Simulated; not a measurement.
# C4H10O2S: one molecule under many settings, part 2 of 2

Gaussian basis; the settings change from run to run. The steps go on from the part before.

### Step 7. HSE06/pcseg-2

Options: unrestricted orbitals, D3(BJ) with three-body dispersion.

Input file in.yaml:

```yaml
crystal:
  periodic: [false, false, false]
  atoms:
    - {symbol: C, position_ang: [-0.018541, -1.472402, -0.630014]}
    - {symbol: C, position_ang: [0.637807, -0.159772, -0.246110]}
    - {symbol: C, position_ang: [1.308910, 0.525774, -1.426045]}
    - {symbol: S, position_ang: [-0.556457, 1.002953, 0.429190]}
    - {symbol: C, position_ang: [-1.194681, 0.211030, 1.880714]}
    - {symbol: O, position_ang: [-1.638755, 1.140190, -0.510309]}
    - {symbol: O, position_ang: [0.166234, 2.169702, 0.862604]}
    - {symbol: H, position_ang: [0.722815, -2.125845, -1.095273]}
    - {symbol: H, position_ang: [-0.429500, -2.002209, 0.230919]}
    - {symbol: H, position_ang: [-0.822148, -1.299896, -1.348230]}
    - {symbol: H, position_ang: [1.362256, -0.301993, 0.562436]}
    - {symbol: H, position_ang: [1.762089, 1.471858, -1.130706]}
    - {symbol: H, position_ang: [0.584153, 0.718729, -2.219385]}
    - {symbol: H, position_ang: [2.088573, -0.126575, -1.824370]}
    - {symbol: H, position_ang: [-1.852643, 0.950001, 2.338960]}
    - {symbol: H, position_ang: [-1.763420, -0.675276, 1.607615]}
    - {symbol: H, position_ang: [-0.375492, -0.026672, 2.558206]}
basis:
  gaussian: {orbitals: pcseg-2}
magnetization: {spin_polarized: true, initial_magnetization: 0}
hamiltonian: {xc: {name: HSE06}, dispersion: d3bjatm}
output: {forces: true}
```

Launch:

```
> dft run in.yaml --threads 2 --pin off --events-out ev --progress --plain --max-ram 20480MiB --backend cuda --devices 0, --max-vram 18GiB
```

The log of the run:

```text
Functional definition: HSE06
  name "HSE06"
  cite "Heyd, Scuseria & Ernzerhof, J. Chem. Phys. 118, 8207 (2003) doi:10.1063/1.1564060"
  cite "Krukau, Vydrov, Izmaylov & Scuseria, J. Chem. Phys. 125, 224106 (2006) doi:10.1063/1.2404663"
  cite "Heyd & Scuseria, J. Chem. Phys. 120, 7274 (2004) doi:10.1063/1.1668634"
  cite "Ernzerhof & Perdew, J. Chem. Phys. 109, 3313 (1998) doi:10.1063/1.476928"
  cite "Perdew, Burke & Ernzerhof, Phys. Rev. Lett. 77, 3865 (1996) doi:10.1103/PhysRevLett.77.3865"
  parent pbe
  parameter a = 0.25
  parameter omega = 0.11/bohr
  # The whole range is PBE's own exchange, as in plane waves. The composition of these papers is wPBEh.
  exchange = pbe_x - a*pbe_x_sr(omega) + a*exact_x_sr(omega)
  correlation = pbe_c
1747 factors; their error is unknown
135 factors; integrals over basis functions are off by at most 2.7e-7 eV
mean field evaluation 1: about -19212.5338 eV, gradient 6.8e1 eV
mean field evaluation 2: about -19197.8329 eV, gradient 9.1e1 eV
mean field evaluation 4: about -19230.1704 eV, gradient 4.7e0 eV
mean field evaluation 8: about -19230.2628 eV, gradient 1.5e-1 eV
mean field evaluation 16: about -19230.3327 eV, gradient 3.2e-4 eV
mean field -19230.33272770 eV, -706.7016929553 hartree, gradient 5.2e-5 eV, S^2 0.000000; 0 other end points of the search recorded, 0 dependent functions left out
the calculation of the forces begins
reference -19230.33278438 eV, -706.7016950383 hartree; 33, 33 occupied and 321, 321 virtual orbitals, 1747 factors
Total energy: -19230.63165784 eV, -706.7126784352 hartree
Atom 0 at    -0.018541    -1.472402    -0.630014 Å, force    -0.017833    -0.041958    -0.008775 eV/Å
Atom 1 at     0.637807    -0.159772    -0.246110 Å, force     0.067123    -0.045589     0.002868 eV/Å
Atom 2 at     1.308910     0.525774    -1.426045 Å, force     0.027673     0.014036    -0.036541 eV/Å
Atom 3 at    -0.556457     1.002953     0.429190 Å, force     0.018890    -0.117857     0.059475 eV/Å
Atom 4 at    -1.194681     0.211030     1.880714 Å, force    -0.027331    -0.032584     0.066477 eV/Å
Atom 5 at    -1.638755     1.140190    -0.510309 Å, force    -0.155650     0.027299    -0.132018 eV/Å
Atom 6 at     0.166234     2.169702     0.862604 Å, force     0.101528     0.174683     0.060932 eV/Å
Atom 7 at     0.722815    -2.125845    -1.095273 Å, force    -0.018800     0.021084     0.013593 eV/Å
Atom 8 at    -0.429500    -2.002209     0.230919 Å, force     0.008560     0.012007    -0.025190 eV/Å
Atom 9 at    -0.822148    -1.299896    -1.348230 Å, force     0.022812    -0.009396     0.014245 eV/Å
Atom 10 at     1.362256    -0.301993     0.562436 Å, force    -0.018823     0.003387    -0.024969 eV/Å
Atom 11 at     1.762089     1.471858    -1.130706 Å, force    -0.011335    -0.022070    -0.010247 eV/Å
Atom 12 at     0.584153     0.718729    -2.219385 Å, force     0.020133    -0.005403     0.019533 eV/Å
Atom 13 at     2.088573    -0.126575    -1.824370 Å, force    -0.022166     0.016592     0.013084 eV/Å
Atom 14 at    -1.852643     0.950001     2.338960 Å, force     0.018020    -0.025511    -0.009405 eV/Å
Atom 15 at    -1.763420    -0.675276     1.607615 Å, force     0.015152     0.026133     0.013355 eV/Å
Atom 16 at    -0.375492    -0.026672     2.558206 Å, force    -0.027954     0.005145    -0.016416 eV/Å
Dipole moment:     0.267375    -0.875563     0.259084 e Å
```

It took 3.4 s on 1 × H100 (card shared with other runs) with 2 threads of AMD EPYC 7R13, shared host; peak host memory 0.98 GiB.

Largest force 0.211 eV/Å, dipole 4.57 D, ⟨S²⟩ 0.000.

### Step 8. PBE0/cc-pVTZ-DK

Edit in.yaml of step 7 so:

```diff
@@ -21,5 +21,3 @@
 basis:
-  gaussian: {orbitals: pcseg-2}
-magnetization: {spin_polarized: true, initial_magnetization: 0}
-hamiltonian: {xc: {name: HSE06}, dispersion: d3bjatm}
-output: {forces: true}
+  gaussian: {orbitals: cc-pVTZ-DK}
+hamiltonian: {xc: {name: PBE0}}
```

Launched as before.

The log of the run:

```text
Functional definition: PBE0
  name "PBE0"
  cite "Adamo & Barone, J. Chem. Phys. 110, 6158 (1999) doi:10.1063/1.478522"
  cite "Perdew, Burke & Ernzerhof, Phys. Rev. Lett. 77, 3865 (1996) doi:10.1103/PhysRevLett.77.3865"
  parent pbe
  parameter a = 0.25
  parameter kappa = 0.804
  parameter beta = 0.06672455060314922
  exchange = (1 - a)*pbe_x(kappa = kappa, mu = beta*pi^2/3) + a*exact_x
  correlation = pbe_c(beta = beta)
1916 factors; their error is unknown
mean field evaluation 1: about -19249.3919 eV, gradient 9.0e1 eV
mean field evaluation 2: about -19238.6996 eV, gradient 1.2e2 eV
mean field evaluation 4: about -19264.3749 eV, gradient 4.7e0 eV
mean field evaluation 8: about -19264.4209 eV, gradient 4.1e-1 eV
mean field evaluation 16: about -19264.4136 eV, gradient 2.7e-4 eV
mean field -19264.41360122 eV, -707.9541419564 hartree, gradient 7.6e-5 eV, S^2 0.000000; 0 other end points of the search recorded, 0 dependent functions left out
reference -19264.41363160 eV, -707.9541430728 hartree; 33, 33 occupied and 321, 321 virtual orbitals, 1916 factors
Total energy: -19264.41363160 eV, -707.9541430728 hartree
Relativity: scalar
```

Wall time 2 s (1 × H100 (card shared with other runs) with 2 threads of AMD EPYC 7R13, shared host); peak host memory 0.87 GiB.

### Step 9. HSE06/def2-TZVPD

Set apart from the defaults: high accuracy.

Edit in.yaml of step 8 so:

```diff
@@ -21,3 +21,5 @@
 basis:
-  gaussian: {orbitals: cc-pVTZ-DK}
-hamiltonian: {xc: {name: PBE0}}
+  gaussian: {orbitals: def2-TZVPD}
+hamiltonian: {xc: {name: HSE06}}
+accuracy: high
+output: {forces: true}
```

Same command.

The log of the run (excerpt; [...] marks lines left out):

```text
Functional definition: HSE06
  name "HSE06"
  cite "Heyd, Scuseria & Ernzerhof, J. Chem. Phys. 118, 8207 (2003) doi:10.1063/1.1564060"
  cite "Krukau, Vydrov, Izmaylov & Scuseria, J. Chem. Phys. 125, 224106 (2006) doi:10.1063/1.2404663"
  cite "Heyd & Scuseria, J. Chem. Phys. 120, 7274 (2004) doi:10.1063/1.1668634"
  cite "Ernzerhof & Perdew, J. Chem. Phys. 109, 3313 (1998) doi:10.1063/1.476928"
  cite "Perdew, Burke & Ernzerhof, Phys. Rev. Lett. 77, 3865 (1996) doi:10.1103/PhysRevLett.77.3865"
  parent pbe
[...]
  # The whole range is PBE's own exchange, as in plane waves. The composition of these papers is wPBEh.
[...]
6008 factors; integrals over basis functions are off by at most 7.1e-9 eV
193 factors; integrals over basis functions are off by at most 1.4e-9 eV
[...]
Atom 7 at     0.722815    -2.125845    -1.095273 Å, force     0.008294    -0.006528    -0.003067 eV/Å
Atom 8 at    -0.429500    -2.002209     0.230919 Å, force    -0.002871    -0.010282     0.004008 eV/Å
Atom 9 at    -0.822148    -1.299896    -1.348230 Å, force    -0.003302    -0.005604    -0.008607 eV/Å
Atom 10 at     1.362256    -0.301993     0.562436 Å, force     0.005982    -0.001915     0.005280 eV/Å
Atom 11 at     1.762089     1.471858    -1.130706 Å, force     0.009971     0.008913    -0.002462 eV/Å
Atom 12 at     0.584153     0.718729    -2.219385 Å, force    -0.000468    -0.000252    -0.010751 eV/Å
Atom 13 at     2.088573    -0.126575    -1.824370 Å, force     0.007976    -0.005421    -0.003040 eV/Å
Atom 14 at    -1.852643     0.950001     2.338960 Å, force    -0.008146     0.003240     0.008931 eV/Å
Atom 15 at    -1.763420    -0.675276     1.607615 Å, force    -0.004543    -0.006422    -0.000453 eV/Å
Atom 16 at    -0.375492    -0.026672     2.558206 Å, force     0.004583    -0.000830     0.007706 eV/Å
Dipole moment:     0.261395    -0.855875     0.251058 e Å
```

It took 14 s on 1 × H100 (card shared with other runs) with 2 threads of AMD EPYC 7R13, shared host; peak host memory 1.5 GiB.

Largest force 0.084 eV/Å, dipole 4.46 D.

### Step 10. CCSD/def2-TZVPD

Options: density fitting with def2-universal-jkfit, finite nuclei, 4 DIIS vectors, the search for lower states set to light.

Edit in.yaml of step 9 so:

```diff
@@ -21,5 +21,5 @@
 basis:
-  gaussian: {orbitals: def2-TZVPD}
-hamiltonian: {xc: {name: HSE06}}
-accuracy: high
-output: {forces: true}
+  gaussian: {orbitals: def2-TZVPD, fitting: {mean_field: def2-universal-jkfit}, nuclear_model: gaussian}
+hamiltonian: {xc: {name: HF}}
+correlation: {method: ccsd, diis_vectors: 4}
+scf: {lower_state_search: light}
```

Same command.

The log of the run (excerpt; [...] marks lines left out):

```text
Functional definition: HF
  name "HF"
  cite "Fock, Z. Phys. 61, 126 (1930) doi:10.1007/BF01340294"
  parent pbe
[...]
762 factors; integrals over basis functions are off by at most 8.8e-1 eV
[...]
mean field -19174.88157960 eV, -704.6639008487 hartree, gradient 1.9e-6 eV, S^2 0.000000; 0 other end points of the search recorded, 0 dependent functions left out
11 core orbitals not correlated: weight in the atoms' cores, before any rotation towards them, 1.000 or more for the frozen orbitals, at most 0.000 for the correlated occupied ones
reference -19174.88157960 eV, -704.6639008487 hartree; 22, 22 occupied and 331, 331 virtual orbitals, 762 factors
second order -36.76244346 eV of doubles, -0.00000000 eV of singles
cycle   1  -36.94878003 eV  change   -1.9e-1 eV  update   1.5e-1
[...]
cycle  12  -38.12709411 eV  change   -1.8e-6 eV  update   3.0e-6
Total energy: -19213.00867371 eV, -706.0650457138 hartree
```

Wall time 7.5 s (1 × H100 (card shared with other runs) with 2 threads of AMD EPYC 7R13, shared host); peak host memory 0.79 GiB.

T1 0.014.

### Step 11. All runs side by side

```tsv
level	charge	multiplicity	geometry	functions	energy (eV)	time
HSE06/def2-TZVPD	0	1	relaxed	364	-19230.719	12 s
BLYP/6-31G	0	1	shaken	87	-19226.294	7 s
PBE/aug-pcseg-2	0	1	shaken	556	-19218.007	17 s
BLYP/pcseg-2	0	1	relaxed	354	-19242.108	2.6 s
PBEsol/x2c-TZVPPall	0	1	shaken	368	-19194.391	2.9 s
HSE06/pcseg-2	0	1	relaxed	354	-19230.632	3.4 s
PBE0/cc-pVTZ-DK	0	1	relaxed	354	-19264.414	2 s
HSE06/def2-TZVPD	0	1	relaxed	364	-19230.418	14 s
CCSD/def2-TZVPD	0	1	relaxed	364	-19213.009	7.5 s
```

### Step 12. Results

The summary covers parts 1 to 2.

| quantity | value |
| --- | --- |
| runs | 9 |
| quickest | PBE0/cc-pVTZ-DK, 2 s |
| slowest | PBE/aug-pcseg-2, 17 s |
| spread of total energies, same state and geometry | 51.4 eV |
| dipole, same state and geometry | 4.39 to 4.57 D |

What this shows: PBE/aug-pcseg-2 took 8 times as long as PBE0/cc-pVTZ-DK. The jobs differ in tasks and options as well as level. The totals spread over 51 eV; they can't be compared across methods or bases. Some of these runs are scalar-relativistic and others not, which shifts the totals of all-electron atoms past neon by eV; core potentials, where a basis has them, take the core out of the total altogether. At the PBE0-D4/def2-TZVP geometry and in the same state, runs without warnings or point charges leave forces up to 1.75 eV/Å (BLYP/pcseg-2), against 38.1 eV/Å where the atoms were moved. At that geometry and state the dipole changes by 4 % between the lowest and highest value.
